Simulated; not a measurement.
# C4H6ClFO2Ti: single points with varied inputs

How do the results and run time of C4H6ClFO2Ti respond when the settings are drawn wide?

The runs use an electronic-structure code, Gaussian basis; the settings change from run to run.

**1. The geometry**

An earlier PBE0-D4 in a triple-zeta def2 set relaxation fixed the geometry.

15 atoms, charge 0, spin multiplicity 1.

Atoms are counted from 1 here; the program's logs count them from 0.

Bond lengths: C1–Ti2 2.056 Å, C1–H10 1.091 Å, C1–H11 1.096 Å, C1–H12 1.090 Å, Ti2–F3 1.765 Å, Ti2–Cl4 2.206 Å, Ti2–O5 2.039 Å, Ti2–O9 1.966 Å, O5–C6 1.256 Å, C6–C7 1.394 Å, C6–H13 1.096 Å, C7–C8 1.381 Å, C7–H14 1.080 Å, C8–O9 1.270 Å, C8–H15 1.094 Å. Angles: Ti2–C1–H10 107.7°, Ti2–C1–H11 106.3°, Ti2–C1–H12 111.2°, H10–C1–H11 109.7°, H10–C1–H12 111.7°, H11–C1–H12 110.1°, C1–Ti2–F3 92.2°, C1–Ti2–Cl4 111.5°, C1–Ti2–O5 83.4°, C1–Ti2–O9 123.1°, F3–Ti2–Cl4 103.3°, F3–Ti2–O5 163.7°, F3–Ti2–O9 87.9°, Cl4–Ti2–O5 92.9°, Cl4–Ti2–O9 123.8°, O5–Ti2–O9 81.5°, Ti2–O5–C6 133.8°, O5–C6–C7 124.5° and more.

**2. HF/def2-TZVP**

This run has coordinates scaled by 1.25, a point charge of 1.00 e beside it.

Contents of in.yaml:

```yaml
crystal:
  periodic: [false, false, false]
  atoms:
    - {symbol: C, position_ang: [2.418034, -0.972506, -1.367410]}
    - {symbol: Ti, position_ang: [-0.091328, -1.362188, -0.973541]}
    - {symbol: F, position_ang: [0.223651, -3.499140, -0.526733]}
    - {symbol: Cl, position_ang: [-1.491008, -1.411716, -3.348761]}
    - {symbol: O, position_ang: [-0.165069, 1.181332, -0.831798]}
    - {symbol: C, position_ang: [-0.694772, 2.194519, 0.243863]}
    - {symbol: C, position_ang: [-1.409460, 1.735830, 1.764942]}
    - {symbol: C, position_ang: [-1.599262, 0.064863, 2.152073]}
    - {symbol: O, position_ang: [-1.150516, -1.151150, 1.234603]}
    - {symbol: H, position_ang: [2.923185, -2.092317, -1.960767]}
    - {symbol: H, position_ang: [2.980363, -0.812945, -0.128312]}
    - {symbol: H, position_ang: [2.631745, 0.138612, -2.125471]}
    - {symbol: H, position_ang: [-0.580380, 3.525195, -0.062139]}
    - {symbol: H, position_ang: [-1.836041, 2.682021, 2.628619]}
    - {symbol: H, position_ang: [-2.186391, -0.283786, 3.337457]}
basis:
  gaussian: {orbitals: def2-TZVP, point_charges: [{charge: 1.00, position_ang: [7.599, 0.972, -0.095]}]}
hamiltonian: {xc: {name: HF}}
output: {forces: true}
```

Started as:

```bash
dft run in.yaml --threads 4 --pin off --events-out ev --progress --plain --max-ram 66560MiB --backend cuda --devices 0, --max-vram 37GiB
```

Standard output:

```text
Functional definition: HF
  name "HF"
  cite "Fock, Z. Phys. 61, 126 (1930) doi:10.1007/BF01340294"
  parent pbe
  exchange = exact_x
  correlation = 0
2668 factors; their error is unknown
mean field evaluation 1: about -46556.7803 eV, gradient 8.1e1 eV
mean field evaluation 2: about -46176.1268 eV, gradient 5.1e2 eV
mean field evaluation 4: about -46574.0691 eV, gradient 1.7e1 eV
mean field evaluation 8: about -46575.1209 eV, gradient 1.1e0 eV
mean field evaluation 16: about -46575.9138 eV, gradient 9.3e-2 eV
mean field evaluation 32: about -46572.9706 eV, gradient 1.4e1 eV
mean field evaluation 64: about -46569.1109 eV, gradient 1.1e1 eV
mean field evaluation 96: about -46575.9138 eV, gradient 9.2e-2 eV
mean field -46575.91386400 eV, -1711.6332642138 hartree, gradient 1.9e-5 eV, S^2 0.000000; 0 other end points of the search recorded, 0 dependent functions left out
the calculation of the forces begins
reference -46575.91386400 eV, -1711.6332642138 hartree; 47, 47 occupied and 288, 288 virtual orbitals, 2668 factors
Total energy: -46575.91386400 eV, -1711.6332642138 hartree
Atom 0 at     2.418034    -0.972506    -1.367410 Å, force     2.634041     0.146993    -0.162005 eV/Å
Atom 1 at    -0.091328    -1.362188    -0.973541 Å, force    -0.033452    -1.693642     0.652245 eV/Å
Atom 2 at     0.223651    -3.499140    -0.526733 Å, force    -0.451054     5.097389    -1.091845 eV/Å
Atom 3 at    -1.491008    -1.411716    -3.348761 Å, force     1.965117     0.117027     2.938442 eV/Å
Atom 4 at    -0.165069     1.181332    -0.831798 Å, force    -2.765143     4.151834     6.141653 eV/Å
Atom 5 at    -0.694772     2.194519     0.243863 Å, force     0.204982    -3.782129    -0.576584 eV/Å
Atom 6 at    -1.409460     1.735830     1.764942 Å, force     0.663283    -1.798863    -1.452817 eV/Å
Atom 7 at    -1.599262     0.064863     2.152073 Å, force     1.438187    -0.384650    -3.146963 eV/Å
Atom 8 at    -1.150516    -1.151150     1.234603 Å, force    -1.395143     6.640975     3.185307 eV/Å
Atom 9 at     2.923185    -2.092317    -1.960767 Å, force    -2.250645     4.116911     2.244961 eV/Å
Atom 10 at     2.980363    -0.812945    -0.128312 Å, force    -2.428691    -0.640327    -4.468592 eV/Å
Atom 11 at     2.631745     0.138612    -2.125471 Å, force    -1.243335    -4.186417     2.850594 eV/Å
Atom 12 at    -0.580380     3.525195    -0.062139 Å, force    -0.421379    -5.254812     1.123957 eV/Å
Atom 13 at    -1.836041     2.682021     2.628619 Å, force     1.702318    -3.831423    -3.535186 eV/Å
Atom 14 at    -2.186391    -0.283786     3.337457 Å, force     2.332017     1.298801    -4.706629 eV/Å
Dipole moment:     0.427116     1.500695     1.063005 e Å
```

Wall time 6.5 s (1 × H100 (card shared with other runs) with 4 threads of AMD EPYC 7R13, shared host); peak host memory 0.97 GiB.

Largest force 7.912 eV/Å, dipole 9.07 D.

**3. PBE0/STO-3G**

Set apart from the defaults: charge -1, multiplicity 2, restricted open-shell orbitals, density fitting with def2-universal-jkfit.

Contents of in.yaml:

```yaml
crystal:
  periodic: [false, false, false]
  atoms:
    - {symbol: C, position_ang: [1.934427, -0.778005, -1.093928]}
    - {symbol: Ti, position_ang: [-0.073063, -1.089750, -0.778833]}
    - {symbol: F, position_ang: [0.178921, -2.799312, -0.421387]}
    - {symbol: Cl, position_ang: [-1.192806, -1.129373, -2.679009]}
    - {symbol: O, position_ang: [-0.132055, 0.945066, -0.665438]}
    - {symbol: C, position_ang: [-0.555817, 1.755615, 0.195091]}
    - {symbol: C, position_ang: [-1.127568, 1.388664, 1.411953]}
    - {symbol: C, position_ang: [-1.279410, 0.051891, 1.721659]}
    - {symbol: O, position_ang: [-0.920413, -0.920920, 0.987683]}
    - {symbol: H, position_ang: [2.338548, -1.673853, -1.568614]}
    - {symbol: H, position_ang: [2.384290, -0.650356, -0.102650]}
    - {symbol: H, position_ang: [2.105396, 0.110890, -1.700377]}
    - {symbol: H, position_ang: [-0.464304, 2.820156, -0.049711]}
    - {symbol: H, position_ang: [-1.468833, 2.145617, 2.102895]}
    - {symbol: H, position_ang: [-1.749113, -0.227028, 2.669966]}
basis:
  gaussian: {orbitals: STO-3G, fitting: {mean_field: def2-universal-jkfit}}
total_charge: -1
magnetization: {spin_polarized: false, initial_magnetization: 1}
hamiltonian: {xc: {name: PBE0}}
output: {forces: true}
```

Started as:

```bash
dft run in.yaml --threads 4 --pin off --events-out ev --progress --plain --max-ram 66560MiB --backend cpu
```

Standard output:

```text
Functional definition: PBE0
  name "PBE0"
  cite "Adamo & Barone, J. Chem. Phys. 110, 6158 (1999) doi:10.1063/1.478522"
  cite "Perdew, Burke & Ernzerhof, Phys. Rev. Lett. 77, 3865 (1996) doi:10.1103/PhysRevLett.77.3865"
  parent pbe
  parameter a = 0.25
  parameter kappa = 0.804
  parameter beta = 0.06672455060314922
  exchange = (1 - a)*pbe_x(kappa = kappa, mu = beta*pi^2/3) + a*exact_x
  correlation = pbe_c(beta = beta)
1031 factors; integrals over basis functions are off by at most 1.1e-2 eV
mean field evaluation 1: about -46158.1511 eV, gradient 2.6e1 eV
mean field evaluation 2: about -46158.1510 eV, gradient 2.6e1 eV
mean field evaluation 4: about -46160.3538 eV, gradient 7.9e0 eV
mean field evaluation 8: about -46160.5813 eV, gradient 1.4e-1 eV
mean field evaluation 16: about -46160.5813 eV, gradient 3.1e-4 eV
mean field -46160.58132770 eV, -1696.3700750271 hartree, gradient 1.9e-5 eV, S^2 0.750000; 0 other end points of the search recorded, 0 dependent functions left out
the calculation of the forces begins
reference -46160.58134984 eV, -1696.3700758408 hartree; 48, 47 occupied and 20, 21 virtual orbitals, 1031 factors
Total energy: -46160.58134984 eV, -1696.3700758408 hartree
Atom 0 at     1.934427    -0.778005    -1.093928 Å, force     0.364695    -0.383730     0.075701 eV/Å
Atom 1 at    -0.073063    -1.089750    -0.778833 Å, force    -2.006355     2.303938     4.995777 eV/Å
Atom 2 at     0.178921    -2.799312    -0.421387 Å, force    -0.542890     1.726712    -0.685421 eV/Å
Atom 3 at    -1.192806    -1.129373    -2.679009 Å, force    -0.435692    -0.334358    -0.598681 eV/Å
Atom 4 at    -0.132055     0.945066    -0.665438 Å, force     2.425672    -6.812474    -5.534817 eV/Å
Atom 5 at    -0.555817     1.755615     0.195091 Å, force    -2.048410     3.824474     4.152047 eV/Å
Atom 6 at    -1.127568     1.388664     1.411953 Å, force    -0.091375     0.724164     0.027666 eV/Å
Atom 7 at    -1.279410     0.051891     1.721659 Å, force    -1.817821     4.005125     3.689918 eV/Å
Atom 8 at    -0.920413    -0.920920     0.987683 Å, force     3.102330    -6.111789    -6.539723 eV/Å
Atom 9 at     2.338548    -1.673853    -1.568614 Å, force     0.643003     0.144277    -0.114104 eV/Å
Atom 10 at     2.384290    -0.650356    -0.102650 Å, force     0.384369     0.057169    -0.192898 eV/Å
Atom 11 at     2.105396     0.110890    -1.700377 Å, force     0.337460     0.005960    -0.069230 eV/Å
Atom 12 at    -0.464304     2.820156    -0.049711 Å, force     0.039378     0.607703    -0.021244 eV/Å
Atom 13 at    -1.468833     2.145617     2.102895 Å, force    -0.132127     0.308887     0.290101 eV/Å
Atom 14 at    -1.749113    -0.227028     2.669966 Å, force    -0.222236    -0.066057     0.524908 eV/Å
Dipole moment:     0.098173    -0.264121     0.067811 e Å
```

It took 2.8 s on 4 threads of AMD EPYC 7R13, shared host; peak memory 0.34 GiB.

Largest force 9.473 eV/Å.

**4. SPW92/def2-SVPD**

Set apart from the defaults: multiplicity 3, restricted open-shell orbitals, coordinates scaled by 1.05.

Contents of in.yaml:

```yaml
crystal:
  periodic: [false, false, false]
  atoms:
    - {symbol: C, position_ang: [2.031148, -0.816905, -1.148625]}
    - {symbol: Ti, position_ang: [-0.076716, -1.144238, -0.817774]}
    - {symbol: F, position_ang: [0.187867, -2.939277, -0.442456]}
    - {symbol: Cl, position_ang: [-1.252447, -1.185842, -2.812959]}
    - {symbol: O, position_ang: [-0.138658, 0.992319, -0.698710]}
    - {symbol: C, position_ang: [-0.583608, 1.843396, 0.204845]}
    - {symbol: C, position_ang: [-1.183946, 1.458097, 1.482551]}
    - {symbol: C, position_ang: [-1.343380, 0.054485, 1.807741]}
    - {symbol: O, position_ang: [-0.966433, -0.966966, 1.037067]}
    - {symbol: H, position_ang: [2.455475, -1.757546, -1.647044]}
    - {symbol: H, position_ang: [2.503505, -0.682874, -0.107782]}
    - {symbol: H, position_ang: [2.210666, 0.116434, -1.785396]}
    - {symbol: H, position_ang: [-0.487519, 2.961164, -0.052197]}
    - {symbol: H, position_ang: [-1.542274, 2.252898, 2.208040]}
    - {symbol: H, position_ang: [-1.836569, -0.238380, 2.803464]}
basis:
  gaussian: {orbitals: def2-SVPD}
magnetization: {spin_polarized: false, initial_magnetization: 2}
hamiltonian: {xc: {name: SPW92}}
output: {forces: true}
```

Launched as before.

Standard output:

```text
Functional definition: SPW92
  name "SPW92"
  cite "Dirac, Proc. Camb. Phil. Soc. 26, 376 (1930) doi:10.1017/S0305004100016108"
  cite "Slater, Phys. Rev. 81, 385 (1951) doi:10.1103/PhysRev.81.385"
  cite "Perdew & Wang, Phys. Rev. B 45, 13244 (1992) doi:10.1103/PhysRevB.45.13244"
  exchange = slater_x
  correlation = pw_c
2267 factors; their error is unknown
mean field evaluation 1: about -46471.3090 eV, gradient 1.1e2 eV
mean field evaluation 2: about -45700.7798 eV, gradient 5.0e2 eV
mean field evaluation 4: about -46218.7404 eV, gradient 3.4e2 eV
mean field evaluation 8: about -46500.1153 eV, gradient 2.0e1 eV
mean field evaluation 16: about -46501.5398 eV, gradient 2.6e-3 eV
mean field evaluation 32: about -46500.8320 eV, gradient 1.2e1 eV
mean field evaluation 64: about -46500.7528 eV, gradient 1.4e1 eV
mean field evaluation 96: about -46501.5066 eV, gradient 1.2e0 eV
mean field evaluation 128: about -46459.2607 eV, gradient 9.4e1 eV
mean field -46501.53983335 eV, -1708.9000690000 hartree, gradient 3.1e-6 eV, S^2 2.000000; 10 other end points of the search recorded, 0 dependent functions left out
the calculation of the forces begins
reference -46501.53989508 eV, -1708.9000712683 hartree; 48, 46 occupied and 210, 212 virtual orbitals, 2267 factors
Total energy: -46501.53989508 eV, -1708.9000712683 hartree
Atom 0 at     2.031148    -0.816905    -1.148625 Å, force     1.023368    -0.441433    -0.287701 eV/Å
Atom 1 at    -0.076716    -1.144238    -0.817774 Å, force    -0.247967     0.869641     1.005201 eV/Å
Atom 2 at     0.187867    -2.939277    -0.442456 Å, force    -0.270941     1.821521    -0.435327 eV/Å
Atom 3 at    -1.252447    -1.185842    -2.812959 Å, force     0.722561    -0.037414     1.139372 eV/Å
Atom 4 at    -0.138658     0.992319    -0.698710 Å, force    -1.076655    -0.061082     1.877001 eV/Å
Atom 5 at    -0.583608     1.843396     0.204845 Å, force     0.249342    -0.275377    -0.916825 eV/Å
Atom 6 at    -1.183946     1.458097     1.482551 Å, force     0.256387    -1.368715    -0.866835 eV/Å
Atom 7 at    -1.343380     0.054485     1.807741 Å, force     0.189849    -0.321327    -0.400323 eV/Å
Atom 8 at    -0.966433    -0.966966     1.037067 Å, force     0.036767     1.560422     0.034749 eV/Å
Atom 9 at     2.455475    -1.757546    -1.647044 Å, force    -0.449286     0.832815     0.474838 eV/Å
Atom 10 at     2.503505    -0.682874    -0.107782 Å, force    -0.770977    -0.195617    -0.795940 eV/Å
Atom 11 at     2.210666     0.116434    -1.785396 Å, force    -0.534512    -0.785017     0.524816 eV/Å
Atom 12 at    -0.487519     2.961164    -0.052197 Å, force    -0.003743    -1.146793     0.305248 eV/Å
Atom 13 at    -1.542274     2.252898     2.208040 Å, force     0.390388    -0.725867    -0.629859 eV/Å
Atom 14 at    -1.836569    -0.238380     2.803464 Å, force     0.485421     0.274245    -1.028417 eV/Å
Dipole moment:     0.116914     0.978723     0.736229 e Å
```

Run time: 27 s. Hardware: 4 threads of AMD EPYC 7R13, shared host; peak memory 1.3 GiB.

Largest force 2.165 eV/Å, dipole 5.91 D.

**5. CAM-B3LYP/def2-TZVP**

Contents of in.yaml:

```yaml
crystal:
  periodic: [false, false, false]
  atoms:
    - {symbol: C, position_ang: [1.934427, -0.778005, -1.093928]}
    - {symbol: Ti, position_ang: [-0.073063, -1.089750, -0.778833]}
    - {symbol: F, position_ang: [0.178921, -2.799312, -0.421387]}
    - {symbol: Cl, position_ang: [-1.192806, -1.129373, -2.679009]}
    - {symbol: O, position_ang: [-0.132055, 0.945066, -0.665438]}
    - {symbol: C, position_ang: [-0.555817, 1.755615, 0.195091]}
    - {symbol: C, position_ang: [-1.127568, 1.388664, 1.411953]}
    - {symbol: C, position_ang: [-1.279410, 0.051891, 1.721659]}
    - {symbol: O, position_ang: [-0.920413, -0.920920, 0.987683]}
    - {symbol: H, position_ang: [2.338548, -1.673853, -1.568614]}
    - {symbol: H, position_ang: [2.384290, -0.650356, -0.102650]}
    - {symbol: H, position_ang: [2.105396, 0.110890, -1.700377]}
    - {symbol: H, position_ang: [-0.464304, 2.820156, -0.049711]}
    - {symbol: H, position_ang: [-1.468833, 2.145617, 2.102895]}
    - {symbol: H, position_ang: [-1.749113, -0.227028, 2.669966]}
basis:
  gaussian: {orbitals: def2-TZVP}
hamiltonian: {xc: {name: CAM-B3LYP}}
output: {forces: true}
```

Started as:

```bash
dft run in.yaml --threads 4 --pin off --events-out ev --progress --plain --max-ram 66560MiB --backend cuda --devices 0, --max-vram 37GiB
```

Standard output:

```text
Functional definition: CAM-B3LYP
  name "CAM-B3LYP"
  cite "Yanai, Tew & Handy, Chem. Phys. Lett. 393, 51 (2004) doi:10.1016/j.cplett.2004.06.011"
  cite "Iikura, Tsuneda, Yanai & Hirao, J. Chem. Phys. 115, 3540 (2001) doi:10.1063/1.1383587"
  cite "Becke, Phys. Rev. A 38, 3098 (1988) doi:10.1103/PhysRevA.38.3098"
  cite "Lee, Yang & Parr, Phys. Rev. B 37, 785 (1988) doi:10.1103/PhysRevB.37.785"
  cite "Vosko, Wilk & Nusair, Can. J. Phys. 58, 1200 (1980) doi:10.1139/p80-159"
  parameter alpha = 0.19
  parameter beta = 0.46
  parameter omega = 0.33/bohr
  parameter ac = 0.81
  # Exact exchange under (alpha + beta erf(omega r))/r, Becke's under what is left of 1/r.
  exchange = (1 - alpha - beta)*b88_x + beta*b88_x_sr(omega) + alpha*exact_x + beta*exact_x_lr(omega)
  correlation = (1 - ac)*vwn5_c + ac*lyp_c
2168 factors; their error is unknown
510 factors; integrals over basis functions are off by at most 1.4e-5 eV
mean field evaluation 1: about -46686.2746 eV, gradient 9.0e1 eV
mean field evaluation 2: about -46585.9914 eV, gradient 3.0e2 eV
mean field evaluation 4: about -46700.6396 eV, gradient 2.4e1 eV
mean field evaluation 8: about -46701.6336 eV, gradient 1.5e-1 eV
mean field evaluation 16: about -46701.7473 eV, gradient 3.2e-3 eV
mean field -46701.74727371 eV, -1716.2575567277 hartree, gradient 3.0e-5 eV, S^2 0.000000; 0 other end points of the search recorded, 0 dependent functions left out
the calculation of the forces begins
reference -46701.74743988 eV, -1716.2575628341 hartree; 47, 47 occupied and 288, 288 virtual orbitals, 2168 factors
Total energy: -46701.74743988 eV, -1716.2575628341 hartree
Atom 0 at     1.934427    -0.778005    -1.093928 Å, force     0.038655    -0.028050    -0.012334 eV/Å
Atom 1 at    -0.073063    -1.089750    -0.778833 Å, force     0.044607     0.049772     0.000050 eV/Å
Atom 2 at     0.178921    -2.799312    -0.421387 Å, force     0.017596    -0.054226     0.002582 eV/Å
Atom 3 at    -1.192806    -1.129373    -2.679009 Å, force    -0.029082    -0.018113    -0.066494 eV/Å
Atom 4 at    -0.132055     0.945066    -0.665438 Å, force    -0.028137     0.025537     0.066037 eV/Å
Atom 5 at    -0.555817     1.755615     0.195091 Å, force    -0.022905     0.056675     0.037331 eV/Å
Atom 6 at    -1.127568     1.388664     1.411953 Å, force    -0.004420    -0.077151    -0.004071 eV/Å
Atom 7 at    -1.279410     0.051891     1.721659 Å, force    -0.048099     0.131179     0.089450 eV/Å
Atom 8 at    -0.920413    -0.920920     0.987683 Å, force     0.024531     0.030165    -0.022166 eV/Å
Atom 9 at     2.338548    -1.673853    -1.568614 Å, force    -0.013335     0.072668     0.036971 eV/Å
Atom 10 at     2.384290    -0.650356    -0.102650 Å, force    -0.025580    -0.011716    -0.071932 eV/Å
Atom 11 at     2.105396     0.110890    -1.700377 Å, force    -0.009480    -0.070657     0.045435 eV/Å
Atom 12 at    -0.464304     2.820156    -0.049711 Å, force    -0.003878    -0.079438     0.013752 eV/Å
Atom 13 at    -1.468833     2.145617     2.102895 Å, force     0.022689    -0.046753    -0.045836 eV/Å
Atom 14 at    -1.749113    -0.227028     2.669966 Å, force     0.036840     0.020109    -0.068777 eV/Å
Dipole moment:    -0.054623     0.910305     0.749624 e Å
```

Wall time 5.5 s (1 × H100 (card shared with other runs) with 4 threads of AMD EPYC 7R13, shared host); peak host memory 1 GiB.

Largest force 0.166 eV/Å, dipole 5.67 D.

**6. RPBE/ANO-RCC-VTZP**

This run has D4 dispersion.

in.yaml, as its differences from that of step 5:

```diff
@@ -19,4 +19,4 @@
 basis:
-  gaussian: {orbitals: def2-TZVP}
-hamiltonian: {xc: {name: CAM-B3LYP}}
+  gaussian: {orbitals: ANO-RCC-VTZP}
+hamiltonian: {xc: {name: RPBE}, dispersion: d4}
 output: {forces: true}
```

The command is unchanged.

Standard output:

```text
Functional definition: RPBE
  name "RPBE"
  cite "Hammer, Hansen & Nørskov, Phys. Rev. B 59, 7413 (1999) doi:10.1103/PhysRevB.59.7413"
  cite "Perdew, Burke & Ernzerhof, Phys. Rev. Lett. 77, 3865 (1996) doi:10.1103/PhysRevLett.77.3865"
  parameter kappa = 0.804
  parameter beta = 0.06672455060314922
  exchange = rpbe_x(kappa = kappa, mu = beta*pi^2/3)
  correlation = pbe_c(beta = beta)
2663 factors; their error is unknown
mean field evaluation 1: about -46847.1834 eV, gradient 1.0e2 eV
mean field evaluation 2: about -46553.2443 eV, gradient 4.3e2 eV
mean field evaluation 4: about -46728.2139 eV, gradient 2.8e2 eV
mean field evaluation 8: about -46868.0702 eV, gradient 3.3e-1 eV
mean field -46868.07040066 eV, -1722.3698189051 hartree, gradient 1.5e-5 eV, S^2 0.000000; 0 other end points of the search recorded, 0 dependent functions left out
the calculation of the forces begins
reference -46868.07049826 eV, -1722.3698224920 hartree; 47, 47 occupied and 340, 340 virtual orbitals, 2663 factors
Total energy: -46869.57225256 eV, -1722.4250109446 hartree
Relativity: scalar
Atom 0 at     1.934427    -0.778005    -1.093928 Å, force     0.171897     0.057985    -0.031644 eV/Å
Atom 1 at    -0.073063    -1.089750    -0.778833 Å, force    -0.104511     0.177127    -0.199974 eV/Å
Atom 2 at     0.178921    -2.799312    -0.421387 Å, force     0.090635    -0.695046     0.146147 eV/Å
Atom 3 at    -1.192806    -1.129373    -2.679009 Å, force    -0.220794    -0.006130    -0.322294 eV/Å
Atom 4 at    -0.132055     0.945066    -0.665438 Å, force     0.380480    -0.438742    -0.797549 eV/Å
Atom 5 at    -0.555817     1.755615     0.195091 Å, force    -0.160441     0.759093     0.341066 eV/Å
Atom 6 at    -1.127568     1.388664     1.411953 Å, force    -0.074117     0.270309     0.188661 eV/Å
Atom 7 at    -1.279410     0.051891     1.721659 Å, force    -0.315917     0.312420     0.646678 eV/Å
Atom 8 at    -0.920413    -0.920920     0.987683 Å, force     0.114215    -0.849111    -0.276581 eV/Å
Atom 9 at     2.338548    -1.673853    -1.568614 Å, force     0.108126    -0.181335    -0.107434 eV/Å
Atom 10 at     2.384290    -0.650356    -0.102650 Å, force     0.122465     0.034032     0.199198 eV/Å
Atom 11 at     2.105396     0.110890    -1.700377 Å, force     0.073480     0.180246    -0.126476 eV/Å
Atom 12 at    -0.464304     2.820156    -0.049711 Å, force     0.009642     0.273320    -0.045506 eV/Å
Atom 13 at    -1.468833     2.145617     2.102895 Å, force    -0.076111     0.170710     0.152751 eV/Å
Atom 14 at    -1.749113    -0.227028     2.669966 Å, force    -0.119050    -0.064881     0.232957 eV/Å
Dipole moment:    -0.083524     0.809852     0.698014 e Å
```

Wall time 7.5 s (1 × H100 (card shared with other runs) with 4 threads of AMD EPYC 7R13, shared host); peak host memory 1.3 GiB.

Largest force 0.987 eV/Å, dipole 5.15 D.

(Continued in part 2 of 2.)
